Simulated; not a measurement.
**NbP2: tests of the settings**

The task, for NbP2: test the k-point mesh on the displaced cell.

Computed with an electronic-structure code (DFT PBEsol, scalar-relativistic, plane waves, PAW, unless a step's input says otherwise).

1 further run of the same task is left out (set aside as unsound or not needed). Runs told in other sessions of the task aren't counted.

**1. The system as given**

The structure is monoclinic, space group C2/m (No. 12). The conventional cell has a = 8.888 Å, b = 3.304 Å, c = 7.578 Å, α = 90.00°, β = 119.07°, γ = 90.00°. Nb (site symmetry m) is surrounded by 8 P at 2.59 to 2.64 Å. Around P (site symmetry m) lie 5 Nb at 2.61 to 2.64 Å. Around P (site symmetry m) lie 1 P at 2.19 Å and 3 Nb at 2.59 Å.

As a file:

```
CELL_PARAMETERS angstrom
4.44400 -1.65186 0.00000
4.44400 1.65186 0.00000
-3.68224 0.00000 6.62289
ATOMIC_POSITIONS crystal
Nb 0.84015 0.84015 0.79883
Nb 0.15985 0.15985 0.20117
P 0.59729 0.59729 0.90152
P 0.40271 0.40271 0.09848
P 0.13268 0.13268 0.52639
P 0.86732 0.86732 0.47361
```

Source of the structure: the Materials Project (structure only). It is taken as it stands there.

**2. The base run, which the others are set against**

input.yaml reads:

```yaml
crystal:
  lattice:
    - [4.4440017392, -1.6518649596, 0.0]
    - [4.4440017392, 1.6518649596, 0.0]
    - [-3.6822424675, 0.0, 6.6228937678]
  atoms:
    - { symbol: Nb, position: [0.84014981, 0.84014981, 0.79883344] }
    - { symbol: Nb, position: [0.15985019, 0.15985019, 0.20116656] }
    - { symbol: P, position: [0.59729157, 0.59729157, 0.90151873] }
    - { symbol: P, position: [0.40270843, 0.40270843, 0.09848127] }
    - { symbol: P, position: [0.13267672, 0.13267672, 0.52639047] }
    - { symbol: P, position: [0.86732328, 0.86732328, 0.47360953] }
basis:
  ecutwfc: 420
kpoints:
  mp_grid: { grid: [12, 12, 6] }
hamiltonian:
  xc: pbesol
scf:
  occupations: { method: gaussian, width: 0.1 }
output:
  forces: true
  stress: true
  eigenvalues: true
  populations: true
```

It was run beforehand and gave: -1992.6298 eV/atom at zero smearing, pressure -5.49 GPa, largest force 0.319 eV/Å, no gap on the mesh, in 6 SCF cycles and 60 s.

The runs on the displaced cell use a copy made earlier, with the atoms moved and the axes strained (about 1 %) at random, so that forces and shear stress do not vanish.

**3. K-point mesh on the displaced cell: 1×1×1**

input.yaml reads:

```yaml
crystal:
  lattice:
    - [4.4010700198, -1.625611416, 0.0055514129]
    - [4.4029068481, 1.6305530234, -0.0322545766]
    - [-3.6673286416, -0.077835872, 6.6314401722]
  atoms:
    - { symbol: Nb, position: [0.8132994881, 0.8394470034, 0.7837472496] }
    - { symbol: Nb, position: [0.1966806216, 0.142274464, 0.2130204993] }
    - { symbol: P, position: [0.6001001559, 0.6054199212, 0.894127944] }
    - { symbol: P, position: [0.3900167515, 0.4201074487, 0.0893171388] }
    - { symbol: P, position: [0.1715459367, 0.1357214009, 0.5486103308] }
    - { symbol: P, position: [0.7256976324, 0.9703933987, 0.4597073165] }
basis:
  ecutwfc: 420
kpoints:
  mp_grid: { grid: [1, 1, 1] }
hamiltonian:
  xc: pbesol
scf:
  occupations: { method: gaussian, width: 0.1 }
output:
  forces: true
  stress: true
  eigenvalues: true
```

Run with:

```sh
> dft run input.yaml --threads 1 --pin off --max-ram 2560MiB --backend cpu --events-out ev --progress --plain --runs-dir out
```

Output (excerpt; [...] marks lines left out):

```text
Warning: RAYON_NUM_THREADS=1 ignored (pool sized by the plan → 1); use --threads N
[...]
Pseudopotentials: kind: paw
Pseudopotential: Nb, paw, valence charge 13, recommended cutoff 420 eV (normal), Nb.paw
Pseudopotential: P, paw, valence charge 5, recommended cutoff 420 eV (normal), P.paw
Functional definition: PBEsol
[...]
Crystal: 6 atoms, lattice volume = 94.880 Å³
Basis set: ecut = 420 eV, 1855 PW (Γ), exchange–correlation on 64×64×108 points (8 copies of the dense FFT grid, shifted against one another)
Bands: 29, of which v1, the nominal top of the filled ones, is band 23 counted from 1 (22 counted from 0)
Symmetry: 1 space group operations
Space group: P1 (ITA 1), of the structure as read, at distance tolerance 4.6e-5 Å
k-points: 1
[...]
SCF iter   1: F=—  HF=-11949.494818 eV  |F-HF|=—  |Δ(HF+E_count)|=         —  Δρ=4.98e-2  dr2=3.72e0  ethr=1.77e-3  ⟨swp⟩=8.0  Hψ=160  notcnv=0
[...]
SCF iter   8: F=-11948.503673 eV  HF=-11948.503673 eV  |F-HF|=4.70e-9  |Δ(HF+E_count)|=   2.46e-7  Δρ=5.89e-6  dr2=4.04e-8  ethr=2.17e-10  ⟨swp⟩=7.0  Hψ=121  notcnv=0
[...]
SCF converged after 8 iterations
Free energy (F): -11948.503673 eV
[...]
E sigma→0 (E₀):  -11948.503326 eV
Entropy (-TS):   -0.000695 eV (-0.116 meV/atom)
Fermi energy:    13.467693 eV
[...]
--- Forces (eV/Å), atoms counted from 1 ---
  atom   1  Nb     4.90078231    -2.17782187     3.32363056
  atom   2  Nb    -5.44161475     6.37524783    -5.04772658
  atom   3  P     -0.82793057     0.65225361     1.40776426
  atom   4  P     -0.03551411    -1.30783135    -1.61420635
  atom   5  P      0.71195527     1.42080023    -1.51484368
  atom   6  P      0.69235824    -4.96264604     3.44540229
[...]
--- Stress (GPa, compression-positive) ---
       -4.076598      -1.988868       5.980716
       -1.988867      29.638716     -16.363085
        5.980715     -16.363083      15.197218
  P = ⅓ Tr σ = 13.5864 GPa (135.864 kbar)
--- Band table (eV) ---
[...]
```

Wall time 1.7 s (1 thread of Intel Xeon Platinum 8259CL at 2.50GHz (Skylake/Cascade Lake), shared host); peak memory 0.36 GiB.

Read-out: -1991.4172 eV/atom at zero smearing, pressure 13.59 GPa, largest force 9.784 eV/Å and a gap of 0.45 eV on the mesh.

**4. K-point mesh on the displaced cell: 2×2×1**

input.yaml: that of step 3 with these lines changed.

```diff
@@ -15,3 +15,3 @@
 kpoints:
-  mp_grid: { grid: [1, 1, 1] }
+  mp_grid: { grid: [2, 2, 1] }
 hamiltonian:
```

Run with:

```sh
> dft run input.yaml --threads 1 --pin off --max-ram 2560MiB --backend cpu --events-out ev --progress --plain --runs-dir out
```

Output (excerpt; [...] marks lines left out):

```text
Warning: RAYON_NUM_THREADS=1 ignored (pool sized by the plan → 1); use --threads N
[...]
Pseudopotentials: kind: paw
Pseudopotential: Nb, paw, valence charge 13, recommended cutoff 420 eV (normal), Nb.paw
Pseudopotential: P, paw, valence charge 5, recommended cutoff 420 eV (normal), P.paw
Functional definition: PBEsol
[...]
Crystal: 6 atoms, lattice volume = 94.880 Å³
Basis set: ecut = 420 eV, 1855 PW (Γ), exchange–correlation on 64×64×108 points (8 copies of the dense FFT grid, shifted against one another)
Bands: 29, of which v1, the nominal top of the filled ones, is band 23 counted from 1 (22 counted from 0)
Symmetry: 1 space group operations
Space group: P1 (ITA 1), of the structure as read, at distance tolerance 4.6e-5 Å
k-points: 4
[...]
SCF iter   1: F=—  HF=-11953.039101 eV  |F-HF|=—  |Δ(HF+E_count)|=         —  Δρ=1.80e-2  dr2=5.43e-1  ethr=1.77e-3  ⟨swp⟩=7.0  Hψ=596  notcnv=0
[...]
SCF iter   7: F=-11952.945020 eV  HF=-11952.945020 eV  |F-HF|=7.74e-9  |Δ(HF+E_count)|=   1.78e-9  Δρ=4.19e-6  dr2=2.33e-8  ethr=2.17e-10  ⟨swp⟩=9.2  Hψ=530  notcnv=0
[...]
SCF converged after 7 iterations
Free energy (F): -11952.945020 eV
[...]
E sigma→0 (E₀):  -11952.935626 eV
Entropy (-TS):   -0.018788 eV (-3.131 meV/atom)
Fermi energy:    13.607086 eV
[...]
--- Forces (eV/Å), atoms counted from 1 ---
  atom   1  Nb     3.31827147    -0.46513522     4.49503240
  atom   2  Nb    -2.51669169     4.36324171    -6.27457479
  atom   3  P     -0.81275671     0.12875630     0.09490183
  atom   4  P     -0.62542505    -0.57967085     0.65995184
  atom   5  P     -2.18345170     1.27639810    -3.17146034
  atom   6  P      2.82004263    -4.72360342     4.19618028
[...]
--- Stress (GPa, compression-positive) ---
       -0.765816      -3.811935       8.946410
       -3.811935      11.492288      -8.270169
        8.946411      -8.270171      11.852697
  P = ⅓ Tr σ = 7.5264 GPa (75.264 kbar)
--- Band table (eV) ---
[...]
```

It took 2.9 s on 1 thread of Intel Xeon Platinum 8259CL at 2.50GHz (Skylake/Cascade Lake), shared host; peak memory 0.39 GiB.

Read-out: -1992.1559 eV/atom at zero smearing, pressure 7.53 GPa, largest force 8.046 eV/Å and a gap of 0.13 eV on the mesh.

**5. K-point mesh on the displaced cell: 4×4×2**

input.yaml: that of step 4 with these lines changed.

```diff
@@ -15,3 +15,3 @@
 kpoints:
-  mp_grid: { grid: [2, 2, 1] }
+  mp_grid: { grid: [4, 4, 2] }
 hamiltonian:
```

Run with:

```sh
> dft run input.yaml --threads 1 --pin off --max-ram 2560MiB --backend cpu --events-out ev --progress --plain --runs-dir out
```

Output (excerpt; [...] marks lines left out):

```text
Warning: RAYON_NUM_THREADS=1 ignored (pool sized by the plan → 1); use --threads N
[...]
Pseudopotentials: kind: paw
Pseudopotential: Nb, paw, valence charge 13, recommended cutoff 420 eV (normal), Nb.paw
Pseudopotential: P, paw, valence charge 5, recommended cutoff 420 eV (normal), P.paw
Functional definition: PBEsol
[...]
Crystal: 6 atoms, lattice volume = 94.880 Å³
Basis set: ecut = 420 eV, 1855 PW (Γ), exchange–correlation on 64×64×108 points (8 copies of the dense FFT grid, shifted against one another)
Bands: 29, of which v1, the nominal top of the filled ones, is band 23 counted from 1 (22 counted from 0)
Symmetry: 1 space group operations
Space group: P1 (ITA 1), of the structure as read, at distance tolerance 4.6e-5 Å
k-points: 20 of 32 (time reversal used)
[...]
SCF iter   1: F=—  HF=-11953.656606 eV  |F-HF|=—  |Δ(HF+E_count)|=         —  Δρ=6.61e-3  dr2=3.51e-2  ethr=1.77e-3  ⟨swp⟩=6.5  Hψ=2899  notcnv=0
[...]
SCF iter   6: F=-11953.652682 eV  HF=-11953.652682 eV  |F-HF|=4.24e-9  |Δ(HF+E_count)|=   4.28e-8  Δρ=4.50e-6  dr2=2.74e-8  ethr=2.17e-10  ⟨swp⟩=7.0  Hψ=2286  notcnv=0
[...]
SCF converged after 6 iterations
Free energy (F): -11953.652682 eV
[...]
E sigma→0 (E₀):  -11953.649785 eV
Entropy (-TS):   -0.005795 eV (-0.966 meV/atom)
Fermi energy:    13.062420 eV
[...]
--- Forces (eV/Å), atoms counted from 1 ---
  atom   1  Nb     3.18302534    -0.71693212     3.56493190
  atom   2  Nb    -1.69330679     4.43287475    -5.59838518
  atom   3  P     -1.19068867    -0.09151007     0.30227384
  atom   4  P     -0.79725390    -0.42332836     0.36537010
  atom   5  P     -1.99100112     1.00379151    -3.28484803
  atom   6  P      2.48921567    -4.20489411     4.65066725
[...]
--- Stress (GPa, compression-positive) ---
        0.366040      -3.710997       6.788287
       -3.710998       8.150873      -8.572800
        6.788287      -8.572800      14.512031
  P = ⅓ Tr σ = 7.6763 GPa (76.763 kbar)
--- Band table (eV; the first three rows and the last of 20) ---
[...]
```

Run time: 5 s. Hardware: 1 thread of Intel Xeon Platinum 8259CL at 2.50GHz (Skylake/Cascade Lake), shared host; peak memory 0.39 GiB.

Result: -1992.2750 eV/atom at zero smearing, pressure 7.68 GPa, largest force 7.339 eV/Å and no gap on the mesh.

**6. K-point mesh on the displaced cell set to 6×6×4**

input.yaml: that of step 5 with these lines changed.

```diff
@@ -15,3 +15,3 @@
 kpoints:
-  mp_grid: { grid: [4, 4, 2] }
+  mp_grid: { grid: [6, 6, 4] }
 hamiltonian:
```

Run with:

```sh
> dft run input.yaml --threads 1 --pin off --max-ram 2560MiB --backend cpu --events-out ev --progress --plain --runs-dir out
```

Output (excerpt; [...] marks lines left out):

```text
Warning: RAYON_NUM_THREADS=1 ignored (pool sized by the plan → 1); use --threads N
[...]
Pseudopotentials: kind: paw
Pseudopotential: Nb, paw, valence charge 13, recommended cutoff 420 eV (normal), Nb.paw
Pseudopotential: P, paw, valence charge 5, recommended cutoff 420 eV (normal), P.paw
Functional definition: PBEsol
[...]
Crystal: 6 atoms, lattice volume = 94.880 Å³
Basis set: ecut = 420 eV, 1855 PW (Γ), exchange–correlation on 64×64×108 points (8 copies of the dense FFT grid, shifted against one another)
Bands: 29, of which v1, the nominal top of the filled ones, is band 23 counted from 1 (22 counted from 0)
Symmetry: 1 space group operations
Space group: P1 (ITA 1), of the structure as read, at distance tolerance 4.6e-5 Å
k-points: 76 of 144 (time reversal used)
[...]
SCF iter   1: F=—  HF=-11953.704629 eV  |F-HF|=—  |Δ(HF+E_count)|=         —  Δρ=6.73e-3  dr2=3.14e-2  ethr=1.77e-3  ⟨swp⟩=6.3  Hψ=10938  notcnv=0
[...]
SCF iter   8: F=-11953.701625 eV  HF=-11953.701625 eV  |F-HF|=4.43e-9  |Δ(HF+E_count)|=   1.99e-8  Δρ=1.74e-6  dr2=7.09e-9  ethr=2.17e-10  ⟨swp⟩=8.4  Hψ=9219  notcnv=0
[...]
SCF converged after 8 iterations
Free energy (F): -11953.701625 eV
[...]
E sigma→0 (E₀):  -11953.697027 eV
Entropy (-TS):   -0.009197 eV (-1.533 meV/atom)
Fermi energy:    13.076123 eV
[...]
--- Forces (eV/Å), atoms counted from 1 ---
  atom   1  Nb     3.17005726    -0.71752544     3.51764149
  atom   2  Nb    -1.76175931     4.48047581    -5.54995251
  atom   3  P     -1.15863170    -0.06391320     0.37324365
  atom   4  P     -0.74965786    -0.45867800     0.33205763
  atom   5  P     -2.04310510     0.93299870    -3.35372657
  atom   6  P      2.54309449    -4.17335644     4.68074962
[...]
--- Stress (GPa, compression-positive) ---
        1.376302      -3.725203       7.402683
       -3.725203       7.957893      -8.282364
        7.402683      -8.282364      13.614849
  P = ⅓ Tr σ = 7.6497 GPa (76.497 kbar)
--- Band table (eV; the first three rows and the last of 76) ---
[...]
```

It took 22 s on 1 thread of Intel Xeon Platinum 8259CL at 2.50GHz (Skylake/Cascade Lake), shared host; peak memory 0.49 GiB.

This run gives -1992.2828 eV/atom at zero smearing, pressure 7.65 GPa, largest force 7.347 eV/Å and no gap on the mesh.

**7. Summary: the k-point mesh on the displaced cell**

Energies are per atom, extrapolated to zero smearing, and count from the run at 10×10×4. Pressure is positive in compression.

| mesh | ΔE (meV/atom) | pressure (GPa) | largest change of a force component (eV/Å) | gap on the mesh (eV) | irreducible points | SCF cycles | CPU time |
| --- | --- | --- | --- | --- | --- | --- | --- |
| 1×1×1 | 866 | 13.59 | 3.675 | 0.451 | 1 | 8 | 1.6 s |
| 2×2×1 | 127 | 7.53 | 1.014 | 0.133 | 4 | 7 | 2.8 s |
| 4×4×2 | 7.95 | 7.68 | 0.098 | none | 20 | 6 | 5 s |
| 6×6×4 | 0.08 | 7.65 | 0.054 | none | 76 | 8 | 22 s |
| 10×10×4 | 0.00 | 7.67 | 0.000 | none | 204 | 7 | 65 s |

Times: CPU seconds on a shared machine, a rough guide.

**8. Summary of results**

| quantity | value |
| --- | --- |
| k-point mesh on the displaced cell: within 10 and 1 meV/atom of 10×10×4 from | 4×4×2; 6×6×4 |

What this shows: For the k-point mesh on the displaced cell, the energy stays within 1 meV/atom of the reference from 6×6×4 on, at about 0.34 of the reference's time. That is measured against the best run here, which may itself be short of the limit. The gaps on the coarsest meshes are artefacts of sampling: the crystal is a metal on the dense ones. The energy moves one way along this series, and a metal needs dense meshes to resolve its Fermi surface. Forces come within 0.01 eV/Å only at the reference itself. The listed cell is far from this method's equilibrium (-5.5 GPa, forces up to 0.32 eV/Å), so its values are not those of the relaxed crystal.
